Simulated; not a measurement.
# C₂H₇AlO₂: one molecule under many settings

Aim: run C₂H₇AlO₂ under a spread of inputs, and see what each costs and gives.

The runs use an electronic-structure code, Gaussian basis; the settings change from run to run.

### Step 1. The relaxed structure

The structure was relaxed beforehand with PBE0-D4 in a triple-zeta def2 set.

SMILES `C[CH2][Al]([OH])[OH]`, 12 atoms, charge 0, spin multiplicity 1.

Atoms are counted from 1 here; the program's logs count them from 0.

Bond lengths: C1–C2 1.529 Å, C1–H6 1.092 Å, C1–H7 1.094 Å, C1–H8 1.092 Å, C2–Al3 1.949 Å, C2–H9 1.098 Å, C2–H10 1.098 Å, Al3–O4 1.700 Å, Al3–O5 1.695 Å, O4–H11 0.955 Å, O5–H12 0.956 Å. Angles: C2–C1–H6 111.6°, C2–C1–H7 111.8°, C2–C1–H8 111.6°, H6–C1–H7 107.5°, H6–C1–H8 106.5°, H7–C1–H8 107.5°, C1–C2–Al3 115.5°, C1–C2–H9 110.2°, C1–C2–H10 110.2°, Al3–C2–H9 107.9°, Al3–C2–H10 107.9°, H9–C2–H10 104.5°, C2–Al3–O4 124.3°, C2–Al3–O5 118.9°, O4–Al3–O5 116.8°, Al3–O4–H11 124.1°, Al3–O5–H12 122.3°.

### Step 2. HSE06/aug-cc-pVTZ

Set apart from the defaults: D3(BJ) dispersion.

The input, in.yaml:

```yaml
crystal:
  periodic: [false, false, false]
  atoms:
    - {symbol: C, position_ang: [-1.606973, -0.553245, 0.555318]}
    - {symbol: C, position_ang: [-0.517926, -0.569818, -0.518399]}
    - {symbol: Al, position_ang: [1.068592, 0.489841, -0.119382]}
    - {symbol: O, position_ang: [2.409750, 0.633145, -1.154298]}
    - {symbol: O, position_ang: [1.143534, 1.333556, 1.348996]}
    - {symbol: H, position_ang: [-1.972512, 0.459125, 0.741963]}
    - {symbol: H, position_ang: [-2.467758, -1.166301, 0.271697]}
    - {symbol: H, position_ang: [-1.235756, -0.930863, 1.510801]}
    - {symbol: H, position_ang: [-0.195096, -1.600255, -0.715055]}
    - {symbol: H, position_ang: [-0.924813, -0.221915, -1.476540]}
    - {symbol: H, position_ang: [2.478080, 0.204282, -2.004640]}
    - {symbol: H, position_ang: [1.897881, 1.867348, 1.593537]}
basis:
  gaussian: {orbitals: aug-cc-pVTZ}
hamiltonian: {xc: {name: HSE06}, dispersion: d3bj}
output: {forces: true}
```

Command:

```
dft run in.yaml --threads 4 --pin off --events-out ev --progress --plain --max-ram 10444MiB
```

The log of the run, shortened:

```text
Functional definition: HSE06
  name "HSE06"
  cite "Heyd, Scuseria & Ernzerhof, J. Chem. Phys. 118, 8207 (2003) doi:10.1063/1.1564060"
  cite "Krukau, Vydrov, Izmaylov & Scuseria, J. Chem. Phys. 125, 224106 (2006) doi:10.1063/1.2404663"
  cite "Heyd & Scuseria, J. Chem. Phys. 120, 7274 (2004) doi:10.1063/1.1668634"
  cite "Ernzerhof & Perdew, J. Chem. Phys. 109, 3313 (1998) doi:10.1063/1.476928"
  cite "Perdew, Burke & Ernzerhof, Phys. Rev. Lett. 77, 3865 (1996) doi:10.1103/PhysRevLett.77.3865"
  parent pbe
[...]
  # The whole range is PBE's own exchange, as in plane waves. The composition of these papers is wPBEh.
[...]
1635 factors; their error is unknown
169 factors; integrals over basis functions are off by at most 1.2e-6 eV
[...]
mean field -12874.69311065 eV, -473.1362450361 hartree, gradient 3.3e-5 eV, S^2 0.000000; 0 other end points of the search recorded, 0 dependent functions left out
[...]
reference -12874.69317266 eV, -473.1362473147 hartree; 24, 24 occupied and 371, 371 virtual orbitals, 1635 factors
Total energy: -12874.83394767 eV, -473.1414207008 hartree
Atom 0 at    -1.606973    -0.553245     0.555318 Å, force    -0.010871     0.003140     0.016139 eV/Å
Atom 1 at    -0.517926    -0.569818    -0.518399 Å, force    -0.030966    -0.033076    -0.030311 eV/Å
Atom 2 at     1.068592     0.489841    -0.119382 Å, force    -0.177384    -0.122787    -0.050989 eV/Å
Atom 3 at     2.409750     0.633145    -1.154298 Å, force     0.172312    -0.005079    -0.176975 eV/Å
Atom 4 at     1.143534     1.333556     1.348996 Å, force     0.075069     0.142939     0.187502 eV/Å
Atom 5 at    -1.972512     0.459125     0.741963 Å, force     0.002887    -0.018595    -0.003405 eV/Å
Atom 6 at    -2.467758    -1.166301     0.271697 Å, force     0.016315     0.012684     0.007490 eV/Å
Atom 7 at    -1.235756    -0.930863     1.510801 Å, force    -0.009272     0.004330    -0.016451 eV/Å
Atom 8 at    -0.195096    -1.600255    -0.715055 Å, force    -0.007299     0.022744     0.000470 eV/Å
Atom 9 at    -0.924813    -0.221915    -1.476540 Å, force     0.010431    -0.010382     0.018512 eV/Å
Atom 10 at     2.478080     0.204282    -2.004640 Å, force     0.005646     0.025647     0.041767 eV/Å
Atom 11 at     1.897881     1.867348     1.593537 Å, force    -0.046868    -0.021565     0.006250 eV/Å
Dipole moment:    -0.004994    -0.146258    -0.263055 e Å
```

Wall time 12 s (4 threads of Arm Neoverse V1, shared host); peak memory 1.8 GiB.

Largest force 0.247 eV/Å, dipole 1.45 D.

### Step 3. PBE-QIDH/def2-TZVPD

Options: multiplicity 3.

Changes to in.yaml since step 2:

```diff
@@ -16,4 +16,5 @@
 basis:
-  gaussian: {orbitals: aug-cc-pVTZ}
-hamiltonian: {xc: {name: HSE06}, dispersion: d3bj}
+  gaussian: {orbitals: def2-TZVPD}
+magnetization: {spin_polarized: true, initial_magnetization: 2}
+hamiltonian: {xc: {name: PBE-QIDH}}
 output: {forces: true}
```

Launched as before.

The log of the run, shortened:

```text
Functional definition: PBE-QIDH
  name "PBE-QIDH"
  cite "Brémond, Sancho-García, Pérez-Jiménez & Adamo, J. Chem. Phys. 141, 031101 (2014) doi:10.1063/1.4890314"
  cite "Perdew, Burke & Ernzerhof, Phys. Rev. Lett. 77, 3865 (1996) doi:10.1103/PhysRevLett.77.3865"
[...]
1765 factors; integrals over basis functions are off by at most 9.7e-4 eV
[...]
mean field -12856.69116556 eV, -472.4746857559 hartree, gradient 5.2e-6 eV, S^2 2.009265; 5 other end points of the search recorded, 0 dependent functions left out
9 core orbitals not correlated: weight in the atoms' cores, before any rotation towards them, 1.000 or more for the frozen orbitals, at most 0.000 for the correlated occupied ones
reference -12856.69118841 eV, -472.4746865958 hartree; 16, 14 occupied and 235, 237 virtual orbitals, 1765 factors
second order -27.34454761 eV of doubles, -0.00000000 eV of singles
[...]
Atom 2 at     1.068592     0.489841    -0.119382 Å, force     3.181486     2.074417     0.924761 eV/Å
Atom 3 at     2.409750     0.633145    -1.154298 Å, force    -0.451387    -0.231441    -0.063377 eV/Å
Atom 4 at     1.143534     1.333556     1.348996 Å, force    -0.691286    -0.321342     0.014115 eV/Å
Atom 5 at    -1.972512     0.459125     0.741963 Å, force    -0.057433    -0.096002    -0.165914 eV/Å
Atom 6 at    -2.467758    -1.166301     0.271697 Å, force     0.213292    -0.168447    -0.508479 eV/Å
Atom 7 at    -1.235756    -0.930863     1.510801 Å, force    -0.036541    -0.129497    -0.149492 eV/Å
Atom 8 at    -0.195096    -1.600255    -0.715055 Å, force     1.253250     0.165181     0.429693 eV/Å
Atom 9 at    -0.924813    -0.221915    -1.476540 Å, force     0.745510     1.097164    -0.102266 eV/Å
Atom 10 at     2.478080     0.204282    -2.004640 Å, force     0.088665    -0.089222    -0.242620 eV/Å
Atom 11 at     1.897881     1.867348     1.593537 Å, force     0.097887     0.006054    -0.085475 eV/Å
Dipole moment:    -0.789631    -0.465502    -0.137549 e Å
```

It took 66 s on 4 threads of Arm Neoverse V1, shared host; peak memory 1.4 GiB.

Largest force 6.947 eV/Å, dipole 4.45 D, ⟨S²⟩ 2.009.

### Step 4. B97M-V/6-31G*

This run has charge +1, multiplicity 2, restricted open-shell orbitals, a point charge of -1.00 e beside it.

Changes to in.yaml since step 3:

```diff
@@ -16,5 +16,5 @@
 basis:
-  gaussian: {orbitals: def2-TZVPD}
-magnetization: {spin_polarized: true, initial_magnetization: 2}
-hamiltonian: {xc: {name: PBE-QIDH}}
-output: {forces: true}
+  gaussian: {orbitals: "6-31G*", point_charges: [{charge: -1.00, position_ang: [5.074, -0.547, -0.911]}]}
+total_charge: 1
+magnetization: {spin_polarized: false, initial_magnetization: 1}
+hamiltonian: {xc: {name: B97M-V}}
```

The command is unchanged.

The log of the run, shortened:

```text
Functional definition: B97M-V
  name "B97M-V"
  cite "Mardirossian & Head-Gordon, J. Chem. Phys. 142, 074111 (2015) doi:10.1063/1.4907719"
  cite "Becke, J. Chem. Phys. 107, 8554 (1997) doi:10.1063/1.475007"
  cite "Vydrov & Van Voorhis, J. Chem. Phys. 133, 244103 (2010) doi:10.1063/1.3521275"
  # Of w^i u^j: cxij and so on, Table III.
[...]
  gx(w, u) = cx00 + cx01*u + cx02*u^2 + (cx10 + cx11*u)*w
  gss(w, u) = css00 + css02*u^2 + css10*w + (css32*w^3 + css42*w^4)*u^2
  gos(w, u) = cos00 + cos01*u + cos03*u^3 + cos10*w + cos32*w^3*u^2
[...]
      + integral(e_c_pw_mod_opposite_spin*gos(b97_w_opposite, b97_u_opposite)) + vv10(b, c)
1124 factors; their error is unknown
[...]
mean field -12872.14704517 eV, -473.0426788552 hartree, gradient 2.1e-5 eV, S^2 0.750000; 8 other end points of the search recorded, 0 dependent functions left out
reference -12872.14710888 eV, -473.0426811965 hartree; 24, 23 occupied and 69, 70 virtual orbitals, 1124 factors
Total energy: -12872.14710888 eV, -473.0426811965 hartree
```

It took 21 s on 4 threads of Arm Neoverse V1, shared host.

### Step 5. PBE0-DH/cc-pVTZ

This run has charge -1, multiplicity 2, atoms shaken by 0.15 Å, the search for lower states set to full.

The input, in.yaml:

```yaml
crystal:
  periodic: [false, false, false]
  atoms:
    - {symbol: C, position_ang: [-1.497400, -0.309263, 0.362103]}
    - {symbol: C, position_ang: [-0.605620, -0.461876, -0.588129]}
    - {symbol: Al, position_ang: [1.160676, 0.277300, -0.230122]}
    - {symbol: O, position_ang: [2.165176, 0.526161, -1.226191]}
    - {symbol: O, position_ang: [1.055694, 1.353408, 1.490736]}
    - {symbol: H, position_ang: [-1.783174, 0.441948, 0.925430]}
    - {symbol: H, position_ang: [-2.621711, -1.328916, 0.169559]}
    - {symbol: H, position_ang: [-1.042223, -1.148071, 1.540731]}
    - {symbol: H, position_ang: [-0.400703, -1.263268, -0.978521]}
    - {symbol: H, position_ang: [-1.221737, -0.331400, -1.546117]}
    - {symbol: H, position_ang: [2.574103, 0.364546, -2.236190]}
    - {symbol: H, position_ang: [1.778954, 1.854534, 1.692339]}
basis:
  gaussian: {orbitals: cc-pVTZ}
total_charge: -1
magnetization: {spin_polarized: true, initial_magnetization: 1}
hamiltonian: {xc: {name: PBE0-DH}}
scf: {lower_state_search: full}
output: {forces: true}
```

Launched as before.

The log of the run, shortened:

```text
Functional definition: PBE0-DH
  name "PBE0-DH"
  cite "Brémond & Adamo, J. Chem. Phys. 135, 024106 (2011) doi:10.1063/1.3604569"
  cite "Perdew, Burke & Ernzerhof, Phys. Rev. Lett. 77, 3865 (1996) doi:10.1103/PhysRevLett.77.3865"
[...]
1451 factors; integrals over basis functions are off by at most 1.0e-3 eV
[...]
mean field -12861.43179617 eV, -472.6489007175 hartree, gradient 4.1e-6 eV, S^2 0.752729; 4 other end points of the search recorded, 0 dependent functions left out
9 core orbitals not correlated: weight in the atoms' cores, before any rotation towards them, 0.999 or more for the frozen orbitals, at most 0.000 for the correlated occupied ones
reference -12861.43182157 eV, -472.6489016511 hartree; 16, 15 occupied and 227, 228 virtual orbitals, 1451 factors
second order -31.81026698 eV of doubles, -0.00000000 eV of singles
[...]
Atom 2 at     1.160676     0.277300    -0.230122 Å, force    -8.636793    -1.929766    12.903968 eV/Å
Atom 3 at     2.165176     0.526161    -1.226191 Å, force    11.948208     2.309183   -15.002958 eV/Å
Atom 4 at     1.055694     1.353408     1.490736 Å, force    -3.005716    -2.739864    -2.999940 eV/Å
Atom 5 at    -1.783174     0.441948     0.925430 Å, force    -1.559146     4.020819     1.803631 eV/Å
Atom 6 at    -2.621711    -1.328916     0.169559 Å, force     2.193766     3.098975     0.671827 eV/Å
Atom 7 at    -1.042223    -1.148071     1.540731 Å, force    -0.946128     2.263578    -2.775985 eV/Å
Atom 8 at    -0.400703    -1.263268    -0.978521 Å, force     2.648891    -9.638898    -2.200340 eV/Å
Atom 9 at    -1.221737    -0.331400    -1.546117 Å, force     0.783074     1.780574     0.145190 eV/Å
Atom 10 at     2.574103     0.364546    -2.236190 Å, force    -1.893982     0.823709     4.602887 eV/Å
Atom 11 at     1.778954     1.854534     1.692339 Å, force     2.776131     1.701324     0.519049 eV/Å
Dipole moment:     0.042327     0.412903    -0.742802 e Å
```

Run time: 40 s. Hardware: 4 threads of Arm Neoverse V1, shared host; peak memory 1.2 GiB.

Largest force 19.318 eV/Å, ⟨S²⟩ 0.753.

### Step 6. r2SCANh/ANO-RCC-VTZP

This run has the search for lower states set to full.

The input, in.yaml:

```yaml
crystal:
  periodic: [false, false, false]
  atoms:
    - {symbol: C, position_ang: [-1.606973, -0.553245, 0.555318]}
    - {symbol: C, position_ang: [-0.517926, -0.569818, -0.518399]}
    - {symbol: Al, position_ang: [1.068592, 0.489841, -0.119382]}
    - {symbol: O, position_ang: [2.409750, 0.633145, -1.154298]}
    - {symbol: O, position_ang: [1.143534, 1.333556, 1.348996]}
    - {symbol: H, position_ang: [-1.972512, 0.459125, 0.741963]}
    - {symbol: H, position_ang: [-2.467758, -1.166301, 0.271697]}
    - {symbol: H, position_ang: [-1.235756, -0.930863, 1.510801]}
    - {symbol: H, position_ang: [-0.195096, -1.600255, -0.715055]}
    - {symbol: H, position_ang: [-0.924813, -0.221915, -1.476540]}
    - {symbol: H, position_ang: [2.478080, 0.204282, -2.004640]}
    - {symbol: H, position_ang: [1.897881, 1.867348, 1.593537]}
basis:
  gaussian: {orbitals: ANO-RCC-VTZP}
hamiltonian: {xc: {name: r2SCANh}}
scf: {lower_state_search: full}
output: {forces: true}
```

Same command.

The log of the run, shortened:

```text
Functional definition: r2SCANh
  name "r2SCANh"
  cite "Bursch, Neugebauer, Ehlert & Grimme, J. Chem. Phys. 156, 134105 (2022) doi:10.1063/5.0086040"
  cite "Furness, Kaplan, Ning, Perdew & Sun, J. Phys. Chem. Lett. 11, 8208 (2020) doi:10.1021/acs.jpclett.0c02405"
  cite "Furness, Kaplan, Ning, Perdew & Sun, J. Phys. Chem. Lett. 11, 9248 (2020) doi:10.1021/acs.jpclett.0c03077"
  parent r2scan
[...]
1626 factors; their error is unknown
[...]
mean field -12897.08919049 eV, -473.9592857893 hartree, gradient 7.4e-6 eV, S^2 0.000000; 0 other end points of the search recorded, 0 dependent functions left out
[...]
reference -12897.08921493 eV, -473.9592866878 hartree; 24, 24 occupied and 228, 228 virtual orbitals, 1626 factors
Total energy: -12897.08921493 eV, -473.9592866878 hartree
Relativity: scalar
[...]
Atom 2 at     1.068592     0.489841    -0.119382 Å, force    -0.102904    -0.067781    -0.022379 eV/Å
Atom 3 at     2.409750     0.633145    -1.154298 Å, force     0.022522    -0.054706    -0.122827 eV/Å
Atom 4 at     1.143534     1.333556     1.348996 Å, force     0.105021     0.081779     0.046736 eV/Å
Atom 5 at    -1.972512     0.459125     0.741963 Å, force     0.032191    -0.086808    -0.018719 eV/Å
Atom 6 at    -2.467758    -1.166301     0.271697 Å, force     0.069909     0.053560     0.030055 eV/Å
Atom 7 at    -1.235756    -0.930863     1.510801 Å, force    -0.030250     0.030968    -0.084236 eV/Å
Atom 8 at    -0.195096    -1.600255    -0.715055 Å, force    -0.033986     0.067673     0.003718 eV/Å
Atom 9 at    -0.924813    -0.221915    -1.476540 Å, force     0.021957    -0.037724     0.061708 eV/Å
Atom 10 at     2.478080     0.204282    -2.004640 Å, force     0.012099     0.053944     0.087276 eV/Å
Atom 11 at     1.897881     1.867348     1.593537 Å, force    -0.094105    -0.051420    -0.002546 eV/Å
Dipole moment:     0.003868    -0.140958    -0.261946 e Å
```

Run time: 15 s. Hardware: 4 threads of Arm Neoverse V1, shared host; peak memory 1 GiB.

Largest force 0.160 eV/Å, dipole 1.43 D.

### Step 7. wB97X-V/cc-pVDZ

This run has relativity set to scalar.

Changes to in.yaml since step 6:

```diff
@@ -16,5 +16,4 @@
 basis:
-  gaussian: {orbitals: ANO-RCC-VTZP}
-hamiltonian: {xc: {name: r2SCANh}}
-scf: {lower_state_search: full}
+  gaussian: {orbitals: cc-pVDZ}
+hamiltonian: {xc: {name: wB97X-V}, pseudopotentials: {relativity: scalar}}
 output: {forces: true}
```

Launched as before.

The log of the run, shortened:

```text
Functional definition: wB97X-V
  name "wB97X-V"
  cite "Mardirossian & Head-Gordon, Phys. Chem. Chem. Phys. 16, 9904 (2014) doi:10.1039/C3CP54374A"
  cite "Becke, J. Chem. Phys. 107, 8554 (1997) doi:10.1063/1.475007"
  cite "Vydrov & Van Voorhis, J. Chem. Phys. 133, 244103 (2010) doi:10.1063/1.3521275"
[...]
      + integral(e_c_pw_opposite_spin*poly(b97_u_opposite, cos0, cos1)) + vv10(b, c)
1000 factors; integrals over basis functions are off by at most 1.2e-3 eV
333 factors; integrals over basis functions are off by at most 6.0e-6 eV
[...]
mean field -12893.34069369 eV, -473.8215310728 hartree, gradient 2.2e-5 eV, S^2 0.000000; 0 other end points of the search recorded, 0 dependent functions left out
[...]
reference -12893.34069146 eV, -473.8215309911 hartree; 24, 24 occupied and 85, 85 virtual orbitals, 1000 factors
Total energy: -12893.34069146 eV, -473.8215309911 hartree
[...]
Atom 2 at     1.068592     0.489841    -0.119382 Å, force    -0.605753    -0.433340    -0.203844 eV/Å
Atom 3 at     2.409750     0.633145    -1.154298 Å, force     0.651018     0.225702    -0.218071 eV/Å
Atom 4 at     1.143534     1.333556     1.348996 Å, force    -0.240082     0.236244     0.662986 eV/Å
Atom 5 at    -1.972512     0.459125     0.741963 Å, force    -0.115914     0.332501     0.055206 eV/Å
Atom 6 at    -2.467758    -1.166301     0.271697 Å, force    -0.263229    -0.183997    -0.080275 eV/Å
Atom 7 at    -1.235756    -0.930863     1.510801 Å, force     0.126852    -0.125582     0.308196 eV/Å
Atom 8 at    -0.195096    -1.600255    -0.715055 Å, force     0.094250    -0.319865    -0.055198 eV/Å
Atom 9 at    -0.924813    -0.221915    -1.476540 Å, force    -0.132332     0.108006    -0.292065 eV/Å
Atom 10 at     2.478080     0.204282    -2.004640 Å, force     0.053381    -0.147447    -0.320925 eV/Å
Atom 11 at     1.897881     1.867348     1.593537 Å, force     0.279882     0.206428     0.106353 eV/Å
Dipole moment:     0.038683    -0.128358    -0.272586 e Å
```

Run time: 5.5 s. Hardware: 4 threads of Arm Neoverse V1, shared host.

Largest force 0.772 eV/Å, dipole 1.46 D.

### Step 8. PBEsol/cc-pVDZ

Set apart from the defaults: density fitting with def2-universal-jkfit, D3(BJ) with three-body dispersion.

Changes to in.yaml since step 7:

```diff
@@ -16,4 +16,4 @@
 basis:
-  gaussian: {orbitals: cc-pVDZ}
-hamiltonian: {xc: {name: wB97X-V}, pseudopotentials: {relativity: scalar}}
+  gaussian: {orbitals: cc-pVDZ, fitting: {mean_field: def2-universal-jkfit}}
+hamiltonian: {xc: {name: PBEsol}, dispersion: d3bjatm}
 output: {forces: true}
```

Same command.

The log of the run, shortened:

```text
Functional definition: PBEsol
  name "PBEsol"
  cite "Perdew et al., Phys. Rev. Lett. 100, 136406 (2008) doi:10.1103/PhysRevLett.100.136406"
  cite "Perdew, Burke & Ernzerhof, Phys. Rev. Lett. 77, 3865 (1996) doi:10.1103/PhysRevLett.77.3865"
  parent pbesol
[...]
558 factors; integrals over basis functions are off by at most 2.4e-1 eV
[...]
mean field -12834.37992952 eV, -471.6547629545 hartree, gradient 1.9e-5 eV, S^2 0.000000; 0 other end points of the search recorded, 0 dependent functions left out
[...]
reference -12834.37997374 eV, -471.6547645797 hartree; 24, 24 occupied and 85, 85 virtual orbitals, 558 factors
Total energy: -12834.46315746 eV, -471.6578215249 hartree
Atom 0 at    -1.606973    -0.553245     0.555318 Å, force     0.406757     0.000823    -0.388169 eV/Å
Atom 1 at    -0.517926    -0.569818    -0.518399 Å, force    -0.129136     0.217413     0.517205 eV/Å
Atom 2 at     1.068592     0.489841    -0.119382 Å, force    -0.696778    -0.536655    -0.305078 eV/Å
Atom 3 at     2.409750     0.633145    -1.154298 Å, force     0.830507     0.538068     0.179755 eV/Å
Atom 4 at     1.143534     1.333556     1.348996 Å, force    -0.713601     0.016446     0.720158 eV/Å
Atom 5 at    -1.972512     0.459125     0.741963 Å, force    -0.216469     0.586857     0.118671 eV/Å
Atom 6 at    -2.467758    -1.166301     0.271697 Å, force    -0.502579    -0.349253    -0.149690 eV/Å
Atom 7 at    -1.235756    -0.930863     1.510801 Å, force     0.208378    -0.214758     0.561737 eV/Å
Atom 8 at    -0.195096    -1.600255    -0.715055 Å, force     0.217478    -0.568164    -0.115720 eV/Å
Atom 9 at    -0.924813    -0.221915    -1.476540 Å, force    -0.196094     0.213087    -0.547761 eV/Å
Atom 10 at     2.478080     0.204282    -2.004640 Å, force     0.055878    -0.412025    -0.807234 eV/Å
Atom 11 at     1.897881     1.867348     1.593537 Å, force     0.735660     0.508162     0.216125 eV/Å
Dipole moment:     0.032831    -0.121526    -0.254349 e Å
```

Wall time 0.96 s (4 threads of Arm Neoverse V1, shared host).

Largest force 1.014 eV/Å, dipole 1.36 D.

(Continued in part 2 of 2.)
